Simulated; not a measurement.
**BGeH (singlet): correlated methods under varied settings at angle Ge1–B2–H3 = 180.0°**

Aim: run BGeH (singlet) at one geometry under a spread of methods and options, and see what each costs and gives.

Computed with an electronic-structure code, Gaussian basis. Level: the settings change from run to run.

19 further runs of the same task are left out: 13 that didn't finish, 6 set aside as unsound or not needed.

### Step 1. What is computed

The geometry derives from a PBE0/def2-TZVP stationary point (not a proven minimum). One angle is set to the value named; bond lengths are kept. No spin-orbit coupling is included. The filled d shell of Ge may be among the frozen orbitals whatever the setting's name suggests; the logs give the count.

3 atoms, charge 0, spin multiplicity 1.

Atoms are counted from 1 here; the program's logs count them from 0.

Bond lengths: Ge1–B2 1.963 Å, B2–H3 1.188 Å. Angles: Ge1–B2–H3 180.0°.

Geometry (Å):

```
Ge    0.0000    0.0000    1.7045
B     0.0000    0.0000   -0.2583
H     0.0000    0.0000   -1.4462
```

### Step 2. CISD/6-31G

Input file in.yaml:

```yaml
crystal:
  periodic: [false, false, false]
  atoms:
    - {symbol: Ge, position_ang: [0.000000, 0.000000, 1.704490]}
    - {symbol: B, position_ang: [0.000000, 0.000000, -0.258320]}
    - {symbol: H, position_ang: [0.000000, 0.000000, -1.446169]}
basis:
  gaussian: {orbitals: 6-31G, point_charges: [{charge: 0.50, position_ang: [2.820, -0.202, -0.874]}]}
correlation: {active_space: {ras: {orbitals: [4, 0, 21], electrons: 8, max_holes: 2, max_particles: 2}, fixed_orbitals: true}}
scf: {lower_state_search: off}
output: {forces: true}
```

On the command line:

```bash
$ dft run in.yaml --threads 1 --pin off --events-out ev --progress --plain --max-ram 2393MiB
```

Log:

```text
Functional definition: HF
  name "HF"
  cite "Fock, Z. Phys. 61, 126 (1930) doi:10.1007/BF01340294"
  parent pbe
  exchange = exact_x
  correlation = 0
these checks for a lower state are left out or cut short: starts, cluster_reference, orbital_swaps, neighbouring_geometries, increment
408 factors; integrals over basis functions are off by at most 3.9e-4 eV
mean field evaluation 1: about -57147.8990 eV, gradient 8.3e0 eV
mean field evaluation 2: about -57147.8995 eV, gradient 8.3e0 eV
mean field evaluation 4: about -57148.3555 eV, gradient 1.1e0 eV
mean field evaluation 8: about -57148.3607 eV, gradient 1.4e-3 eV
mean field -57148.36071014 eV, -2100.1635195474 hartree, gradient 3.4e-6 eV, S^2 0.000000; 0 other end points of the search recorded, 0 dependent functions left out
reference -57148.36071014 eV, -2100.1635195474 hartree; 19, 19 occupied and 21, 21 virtual orbitals, 408 factors
state -57151.27465316 eV, -2100.2706049781 hartree
the calculation of the forces begins
Total energy: -57151.27465316 eV, -2100.2706049781 hartree
Atom 0 at     0.000000     0.000000     1.704490 Å, force     0.039093    -0.002800     0.963686 eV/Å
Atom 1 at     0.000000     0.000000    -0.258320 Å, force     0.312614    -0.022393    -0.853579 eV/Å
Atom 2 at     0.000000     0.000000    -1.446169 Å, force    -0.124578     0.008924    -0.239380 eV/Å
Dipole moment:    -0.187081     0.013401     0.018874 e Å
Checks for a lower state left out: starts, cluster_reference, orbital_swaps, neighbouring_geometries, increment
```

Wall time 2.2 s (1 thread of Intel Xeon Platinum 8259CL at 2.50GHz, shared host).

From the report: 9,745 determinants.

### Step 3. BCCD(T) on RHF/cc-pVDZ

Input file in.yaml:

```yaml
crystal:
  periodic: [false, false, false]
  atoms:
    - {symbol: Ge, position_ang: [0.000000, 0.000000, 1.704490]}
    - {symbol: B, position_ang: [0.000000, 0.000000, -0.258320]}
    - {symbol: H, position_ang: [0.000000, 0.000000, -1.446169]}
basis:
  gaussian: {orbitals: cc-pVDZ}
magnetization: {spin_polarized: false}
correlation: {method: bccd_t, electrons: valence, diis_vectors: 2}
output: {forces: true}
```

Same command.

Log, cut to the lines that bear on the results:

```text
Functional definition: HF
  name "HF"
  cite "Fock, Z. Phys. 61, 126 (1930) doi:10.1007/BF01340294"
  parent pbe
[...]
506 factors; integrals over basis functions are off by at most 9.9e-4 eV
[...]
mean field -57156.80002511 eV, -2100.4736586523 hartree, gradient 7.4e-6 eV, S^2 0.000000; 3 other end points of the search recorded, 0 dependent functions left out; unrestricted orbitals would lower it
[...]
10 core orbitals not correlated: weight in the atoms' cores, before any rotation towards them, 1.000 or more for the frozen orbitals, at most 0.000 for the correlated occupied ones
reference -57156.80002511 eV, -2100.4736586523 hartree; 9, 9 occupied and 27, 27 virtual orbitals, 506 factors
second order -4.23221440 eV of doubles, -0.00000000 eV of singles
cycle   1  -4.82054833 eV  change   -5.9e-1 eV  update   8.2e-2
[...]
cycle  26  -5.14737687 eV  change   -2.4e-6 eV  update   2.8e-6
perturbative correction -0.23649238 eV, -0.0086909348 hartree
[...]
Total energy: -57162.18389437 eV, -2100.6715121982 hartree
Atom 0 at     0.000000     0.000000     1.704490 Å, force     0.000000    -0.000000     0.581305 eV/Å
Atom 1 at     0.000000     0.000000    -0.258320 Å, force     0.000000    -0.000000    -0.208518 eV/Å
Atom 2 at     0.000000     0.000000    -1.446169 Å, force     0.000000    -0.000000    -0.372786 eV/Å
Dipole moment:    -0.000000     0.000000    -0.097144 e Å
```

Wall time 6.5 s (1 thread of Intel Xeon Platinum 8259CL at 2.50GHz, shared host).

From the report: correlation -5.3839 eV; largest double amplitude 0.17.

### Step 4. CCSD on UHF/STO-3G

Input file in.yaml:

```yaml
crystal:
  periodic: [false, false, false]
  atoms:
    - {symbol: Ge, position_ang: [0.000000, 0.000000, 1.704490]}
    - {symbol: B, position_ang: [0.000000, 0.000000, -0.258320]}
    - {symbol: H, position_ang: [0.000000, 0.000000, -1.446169]}
basis:
  gaussian: {orbitals: STO-3G}
magnetization: {spin_polarized: true, initial_magnetization: 0}
correlation: {method: ccsd, electrons: outside_noble_gas}
output: {forces: true}
```

Launched as before.

Log, cut to the lines that bear on the results:

```text
Functional definition: HF
  name "HF"
  cite "Fock, Z. Phys. 61, 126 (1930) doi:10.1007/BF01340294"
  parent pbe
[...]
247 factors; integrals over basis functions are off by at most 3.5e-5 eV
[...]
mean field -56505.25014172 eV, -2076.5296420739 hartree, gradient 1.3e-6 eV, S^2 1.010632; 27 other end points of the search recorded, 0 dependent functions left out
determinant -56505.25014172 eV, -2076.5296420739 hartree, with singles and doubles -56507.63564855 eV, -2076.6173078332 hartree
determinant -56505.08119757 eV, -2076.5234334912 hartree, with singles and doubles -56507.65816401 eV, -2076.6181352609 hartree
determinant -56504.79680119 eV, -2076.5129821168 hartree, with singles and doubles -56507.28632968 eV, -2076.6044706014 hartree
determinant -56504.23787382 eV, -2076.4924419147 hartree, with singles and doubles -56507.31253411 eV, -2076.6054335963 hartree
[...]
15 core orbitals not correlated, not the lowest: weight in the atoms' cores, before any rotation towards them, 0.850 or more for the frozen orbitals, at most 0.113 for the correlated occupied ones
reference -56505.08119752 eV, -2076.5234334890 hartree; 4, 4 occupied and 5, 5 virtual orbitals, 247 factors
second order -1.90158534 eV of doubles, -0.00000000 eV of singles
cycle   1  -2.61793261 eV  change   -2.0e-6 eV  update   5.3e-5
[...]
cycle   6  -2.61793276 eV  change    2.8e-7 eV  update   6.9e-7
WARN: the results are in doubt because among natural orbitals full CI differs from the method by +0.268 eV
[...]
Total energy: -56507.69913027 eV, -2076.6196407434 hartree
Atom 0 at     0.000000     0.000000     1.704490 Å, force     0.000000     0.000001    -3.312913 eV/Å
Atom 1 at     0.000000     0.000000    -0.258320 Å, force    -0.000000    -0.000001     3.103700 eV/Å
Atom 2 at     0.000000     0.000000    -1.446169 Å, force     0.000000     0.000001     0.209213 eV/Å
Dipole moment:    -0.000000    -0.000000    -0.053540 e Å
In doubt: among natural orbitals full CI differs from the method by +0.268 eV
```

It took 7 s on 1 thread of Intel Xeon Platinum 8259CL at 2.50GHz, shared host.

From the report: ⟨S²⟩ of the determinant 1.001 (pure singlet: 0.00); correlation -2.6179 eV; T1 0.016; largest double amplitude 0.30. The determinant is far from a pure spin state, so its energy mixes those of several spin states (harmless only where they are near-degenerate, as at dissociation). Mind the lines of doubt at the end of the log.

### Step 5. MP2 on RHF/cc-pVDZ

Input file in.yaml:

```yaml
crystal:
  periodic: [false, false, false]
  atoms:
    - {symbol: Ge, position_ang: [0.000000, 0.000000, 1.704490]}
    - {symbol: B, position_ang: [0.000000, 0.000000, -0.258320]}
    - {symbol: H, position_ang: [0.000000, 0.000000, -1.446169]}
basis:
  gaussian: {orbitals: cc-pVDZ}
magnetization: {spin_polarized: false}
correlation: {method: mp2, electrons: outside_noble_gas}
```

Same command.

Log, cut to the lines that bear on the results:

```text
Functional definition: HF
  name "HF"
  cite "Fock, Z. Phys. 61, 126 (1930) doi:10.1007/BF01340294"
  parent pbe
[...]
506 factors; integrals over basis functions are off by at most 9.9e-4 eV
[...]
mean field -57156.80002511 eV, -2100.4736586523 hartree, gradient 7.4e-6 eV, S^2 0.000000; 3 other end points of the search recorded, 0 dependent functions left out; unrestricted orbitals would lower it
[...]
15 core orbitals not correlated: weight in the atoms' cores, before any rotation towards them, 1.000 or more for the frozen orbitals, at most 0.000 for the correlated occupied ones
reference -57156.80002511 eV, -2100.4736586523 hartree; 4, 4 occupied and 27, 27 virtual orbitals, 506 factors
second order -3.74199996 eV of doubles, -0.00000000 eV of singles
Total energy: -57160.54202507 eV, -2100.6111746143 hartree
```

Run time: 1.1 s. Hardware: 1 thread of Intel Xeon Platinum 8259CL at 2.50GHz, shared host.

### Step 6. NEVPT2(4,4)/6-31G*

Input file in.yaml:

```yaml
crystal:
  periodic: [false, false, false]
  atoms:
    - {symbol: Ge, position_ang: [0.000000, 0.000000, 1.704490]}
    - {symbol: B, position_ang: [0.000000, 0.000000, -0.258320]}
    - {symbol: H, position_ang: [0.000000, 0.000000, -1.446169]}
basis:
  gaussian: {orbitals: "6-31G*"}
correlation: {method: sc_nevpt2, electrons: outside_noble_gas, active_space: {window: {electrons: 4, orbitals: 4}, states: [{multiplicity: 1, weights: [1, 1, 1, 0.5]}, {multiplicity: 3, weights: [1]}]}}
output: {forces: true}
```

The command is unchanged.

Log, cut to the lines that bear on the results:

```text
Functional definition: HF
  name "HF"
  cite "Fock, Z. Phys. 61, 126 (1930) doi:10.1007/BF01340294"
  parent pbe
[...]
820 factors; integrals over basis functions are off by at most 1.9e-7 eV
[...]
mean field -57149.75618339 eV, -2100.2148022436 hartree, gradient 9.6e-6 eV, S^2 0.000000; 2 other end points of the search recorded, 0 dependent functions left out; unrestricted orbitals would lower it
reference -57149.75618339 eV, -2100.2148022436 hartree; 19, 19 occupied and 33, 33 virtual orbitals, 820 factors
state -57150.50142698 eV, -2100.2421894405 hartree
state -57150.31338432 eV, -2100.2352790002 hartree
state -57149.86902660 eV, -2100.2189491549 hartree
state -57147.74755044 eV, -2100.1409863439 hartree
state -57150.50142698 eV, -2100.2421894405 hartree; corrected -57153.64231399 eV, -2100.3576149091 hartree
state -57150.31338432 eV, -2100.2352790002 hartree; corrected -57153.65336954 eV, -2100.3580211930 hartree
state -57149.86902660 eV, -2100.2189491549 hartree; corrected -57153.09431101 eV, -2100.3374761710 hartree
state -57147.74755044 eV, -2100.1409863439 hartree; corrected -57151.25837740 eV, -2100.2700068550 hartree
state -57151.05926360 eV, -2100.2626895580 hartree
state -57151.05926360 eV, -2100.2626895580 hartree; corrected -57154.24465404 eV, -2100.3797504975 hartree
[...]
Total energy: -57153.39196384 eV, -2100.3484147107 hartree
Atom 0 at     0.000000     0.000000     1.704490 Å, force    -0.000000    -0.000000    -0.108839 eV/Å
Atom 1 at     0.000000     0.000000    -0.258320 Å, force     0.000000     0.000000     0.046442 eV/Å
Atom 2 at     0.000000     0.000000    -1.446169 Å, force    -0.000000    -0.000000     0.062397 eV/Å
Dipole moment:     0.000000    -0.000000    -0.205817 e Å
```

Run time: 8 s. Hardware: 1 thread of Intel Xeon Platinum 8259CL at 2.50GHz, shared host.

From the report: 10 determinants; active occupations (of the averaged states) 1.86, 1.08, 1.00, 0.06.

### Step 7. CCSD on UHF/def2-SVP

Input file in.yaml:

```yaml
crystal:
  periodic: [false, false, false]
  atoms:
    - {symbol: Ge, position_ang: [0.000000, 0.000000, 1.704490]}
    - {symbol: B, position_ang: [0.000000, 0.000000, -0.258320]}
    - {symbol: H, position_ang: [0.000000, 0.000000, -1.446169]}
basis:
  gaussian: {orbitals: def2-SVP}
magnetization: {spin_polarized: true, initial_magnetization: 0}
correlation: {method: ccsd, electrons: valence}
```

The command is unchanged.

Log, cut to the lines that bear on the results:

```text
Functional definition: HF
  name "HF"
  cite "Fock, Z. Phys. 61, 126 (1930) doi:10.1007/BF01340294"
  parent pbe
[...]
513 factors; integrals over basis functions are off by at most 9.7e-4 eV
[...]
mean field -57150.69324511 eV, -2100.2492386266 hartree, gradient 3.6e-6 eV, S^2 1.009185; 21 other end points of the search recorded, 0 dependent functions left out
determinant -57150.69324511 eV, -2100.2492386266 hartree, with singles and doubles -57158.28314787 eV, -2100.5281624084 hartree
determinant -57149.94924719 eV, -2100.2218972074 hartree, with singles and doubles -57157.79944207 eV, -2100.5103865481 hartree
determinant -57149.84130999 eV, -2100.2179305883 hartree, with singles and doubles -57157.82575202 eV, -2100.5113534208 hartree
determinant -57148.65997534 eV, -2100.1745173408 hartree, with singles and doubles -57156.37124867 eV, -2100.4579014088 hartree
[...]
determinant -57150.69324511 eV, -2100.2492386266 hartree, with singles and doubles -57158.28887894 eV, -2100.5283730215 hartree
determinant -57149.94924719 eV, -2100.2218972074 hartree, with singles and doubles -57157.80413033 eV, -2100.5105588385 hartree
determinant -57149.84130999 eV, -2100.2179305883 hartree, with singles and doubles -57157.82708811 eV, -2100.5114025212 hartree
10 core orbitals not correlated: weight in the atoms' cores, before any rotation towards them, 1.000 or more for the frozen orbitals, at most 0.000 for the correlated occupied ones
reference -57150.69324511 eV, -2100.2492386266 hartree; 9, 9 occupied and 32, 32 virtual orbitals, 513 factors
second order -7.07068551 eV of doubles, -0.00000000 eV of singles
cycle   1  -7.59563605 eV  change   -2.2e-6 eV  update   1.3e-6
WARN: the results are in doubt because among natural orbitals full CI differs from the method by +0.429 eV
Total energy: -57158.28888116 eV, -2100.5283731028 hartree
In doubt: among natural orbitals full CI differs from the method by +0.429 eV
```

Run time: 24 s. Hardware: 1 thread of Intel Xeon Platinum 8259CL at 2.50GHz, shared host.

From the report: ⟨S²⟩ of the determinant 1.009 (pure singlet: 0.00); correlation -7.5956 eV; T1 0.012; largest double amplitude 0.14. The determinant is far from a pure spin state, so its energy mixes those of several spin states (harmless only where they are near-degenerate, as at dissociation). The program marks this result as in doubt; its last lines say why.

### Step 8. CCSDT(Q) on RHF/6-31G*

in.yaml, as its differences from that of step 7:

```diff
@@ -7,4 +7,4 @@
 basis:
-  gaussian: {orbitals: def2-SVP}
-magnetization: {spin_polarized: true, initial_magnetization: 0}
-correlation: {method: ccsd, electrons: valence}
+  gaussian: {orbitals: "6-31G*"}
+magnetization: {spin_polarized: false}
+correlation: {method: ccsdt_q, electrons: outside_noble_gas}
```

The command is unchanged.

Log, cut to the lines that bear on the results:

```text
Functional definition: HF
  name "HF"
  cite "Fock, Z. Phys. 61, 126 (1930) doi:10.1007/BF01340294"
  parent pbe
[...]
820 factors; integrals over basis functions are off by at most 1.9e-7 eV
[...]
mean field -57149.75618339 eV, -2100.2148022436 hartree, gradient 9.6e-6 eV, S^2 0.000000; 2 other end points of the search recorded, 0 dependent functions left out; unrestricted orbitals would lower it
[...]
15 core orbitals not correlated: weight in the atoms' cores, before any rotation towards them, 1.000 or more for the frozen orbitals, at most 0.000 for the correlated occupied ones
reference -57149.75618339 eV, -2100.2148022436 hartree; 4, 4 occupied and 33, 33 virtual orbitals, 820 factors
second order -3.58717858 eV of doubles, -0.00000000 eV of singles
cycle   1  -4.13550470 eV  change   -5.5e-1 eV  update   9.1e-2
[...]
cycle  28  -4.75585348 eV  change    6.4e-8 eV  update   8.2e-8
perturbative correction -0.06061720 eV, -0.0022276412 hartree
WARN: these amplitudes may be one of several solutions (largest doubles amplitude 0.61, level shift 0.00 eV)
Total energy: -57154.57265408 eV, -2100.3918042765 hartree
```

It took 8 s on 1 thread of Intel Xeon Platinum 8259CL at 2.50GHz, shared host.

From the report: correlation -4.8165 eV; T1 0.018; largest double amplitude 0.61. The report flags that the cluster equations may have other roots.

### Step 9. CCSDT(Q)/B on UHF/6-31G

Input file in.yaml:

```yaml
crystal:
  periodic: [false, false, false]
  atoms:
    - {symbol: Ge, position_ang: [0.000000, 0.000000, 1.704490]}
    - {symbol: B, position_ang: [0.000000, 0.000000, -0.258320]}
    - {symbol: H, position_ang: [0.000000, 0.000000, -1.446169]}
basis:
  gaussian: {orbitals: 6-31G}
magnetization: {spin_polarized: true, initial_magnetization: 0}
correlation: {method: ccsdt_q_b, electrons: outside_noble_gas}
accuracy: high
scf: {lower_state_search: off}
```

Launched as before.

Log, cut to the lines that bear on the results:

```text
Functional definition: HF
  name "HF"
  cite "Fock, Z. Phys. 61, 126 (1930) doi:10.1007/BF01340294"
  parent pbe
[...]
672 factors; integrals over basis functions are off by at most 4.1e-9 eV
[...]
mean field -57148.12519882 eV, -2100.1548646662 hartree, gradient 1.5e-8 eV, S^2 0.000000; 0 other end points of the search recorded, 0 dependent functions left out
15 core orbitals not correlated: weight in the atoms' cores, before any rotation towards them, 0.998 or more for the frozen orbitals, at most 0.000 for the correlated occupied ones
reference -57148.12519882 eV, -2100.1548646662 hartree; 4, 4 occupied and 21, 21 virtual orbitals, 672 factors
second order -2.39667395 eV of doubles, -0.00000000 eV of singles
cycle   1  -2.83542528 eV  change   -4.4e-1 eV  update   8.4e-2
[...]
cycle  35  -3.27993722 eV  change   4.0e-10 eV  update  1.4e-10
perturbative correction -0.03899542 eV, -0.0014330551 hartree
WARN: these amplitudes may be one of several solutions (largest doubles amplitude 0.60, level shift 0.00 eV)
Total energy: -57151.44413146 eV, -2100.2768331910 hartree
Checks for a lower state left out: stability, starts, cluster_reference, orbital_swaps, neighbouring_geometries, increment
```

Run time: 9 s. Hardware: 1 thread of Intel Xeon Platinum 8259CL at 2.50GHz, shared host.

From the report: ⟨S²⟩ of the determinant 0.000 (pure singlet: 0.00); correlation -3.3189 eV; T1 0.015; largest double amplitude 0.60. The report flags that the cluster equations may have other roots.

### Step 10. BCCD(T) on RHF/cc-pVTZ

Input file in.yaml:

```yaml
crystal:
  periodic: [false, false, false]
  atoms:
    - {symbol: Ge, position_ang: [0.000000, 0.000000, 1.704490]}
    - {symbol: B, position_ang: [0.000000, 0.000000, -0.258320]}
    - {symbol: H, position_ang: [0.000000, 0.000000, -1.446169]}
basis:
  gaussian: {orbitals: cc-pVTZ}
magnetization: {spin_polarized: false}
correlation: {method: bccd_t, electrons: outside_noble_gas}
accuracy: high
```

Launched as before.

Log, cut to the lines that bear on the results:

```text
Functional definition: HF
  name "HF"
  cite "Fock, Z. Phys. 61, 126 (1930) doi:10.1007/BF01340294"
  parent pbe
[...]
1196 factors; integrals over basis functions are off by at most 4.6e-9 eV
[...]
mean field -57158.85818981 eV, -2100.5492948097 hartree, gradient 1.7e-8 eV, S^2 0.000000; 2 other end points of the search recorded, 0 dependent functions left out; unrestricted orbitals would lower it
15 core orbitals not correlated: weight in the atoms' cores, before any rotation towards them, 1.000 or more for the frozen orbitals, at most 0.000 for the correlated occupied ones
reference -57158.85818981 eV, -2100.5492948097 hartree; 4, 4 occupied and 68, 68 virtual orbitals, 1196 factors
second order -4.55515505 eV of doubles, -0.00000000 eV of singles
cycle   1  -5.10820813 eV  change   -5.5e-1 eV  update   8.0e-2
[...]
cycle  32  -5.40979252 eV  change   4.0e-11 eV  update  1.7e-10
perturbative correction -0.28330911 eV, -0.0104114176 hartree
Total energy: -57164.55129143 eV, -2100.7585124354 hartree
```

It took 11 s on 1 thread of Intel Xeon Platinum 8259CL at 2.50GHz, shared host; peak memory 0.39 GiB.

From the report: correlation -5.6931 eV; largest double amplitude 0.15.

### Step 11. All runs side by side

 † marks a result that the program doubts.

```tsv
level	correlated	functions	energy (eV)	time
CISD/6-31G (beside a point charge)	outside noble gas	40	-57151.2747	2.2 s
BCCD(T) on RHF/cc-pVDZ	valence	46	-57162.1839	6.5 s
CCSD on UHF/STO-3G †	outside noble gas	24	-56507.6991	7 s
MP2 on RHF/cc-pVDZ	outside noble gas	46	-57160.5420	1.1 s
NEVPT2(4,4)/6-31G* (mean of several states)	outside noble gas	52	-57153.3920	8 s
CCSD on UHF/def2-SVP †	valence	51	-57158.2889	24 s
CCSDT(Q) on RHF/6-31G* †	outside noble gas	52	-57154.5727	8 s
CCSDT(Q)/B on UHF/6-31G †	outside noble gas	40	-57151.4441	9 s
BCCD(T) on RHF/cc-pVTZ	outside noble gas	87	-57164.5513	11 s
```

### Step 12. Outcome

| quantity | value |
| --- | --- |
| runs | 9 |
| quickest | MP2 on RHF/cc-pVDZ, 1.1 s |
| slowest | CCSD on UHF/def2-SVP †, 24 s |

Total energies in different bases, with other cores or another treatment of relativity can't be set against each other. CCSD on UHF/def2-SVP † took 21 times as long as MP2 on RHF/cc-pVDZ; the jobs differ in more than the method.
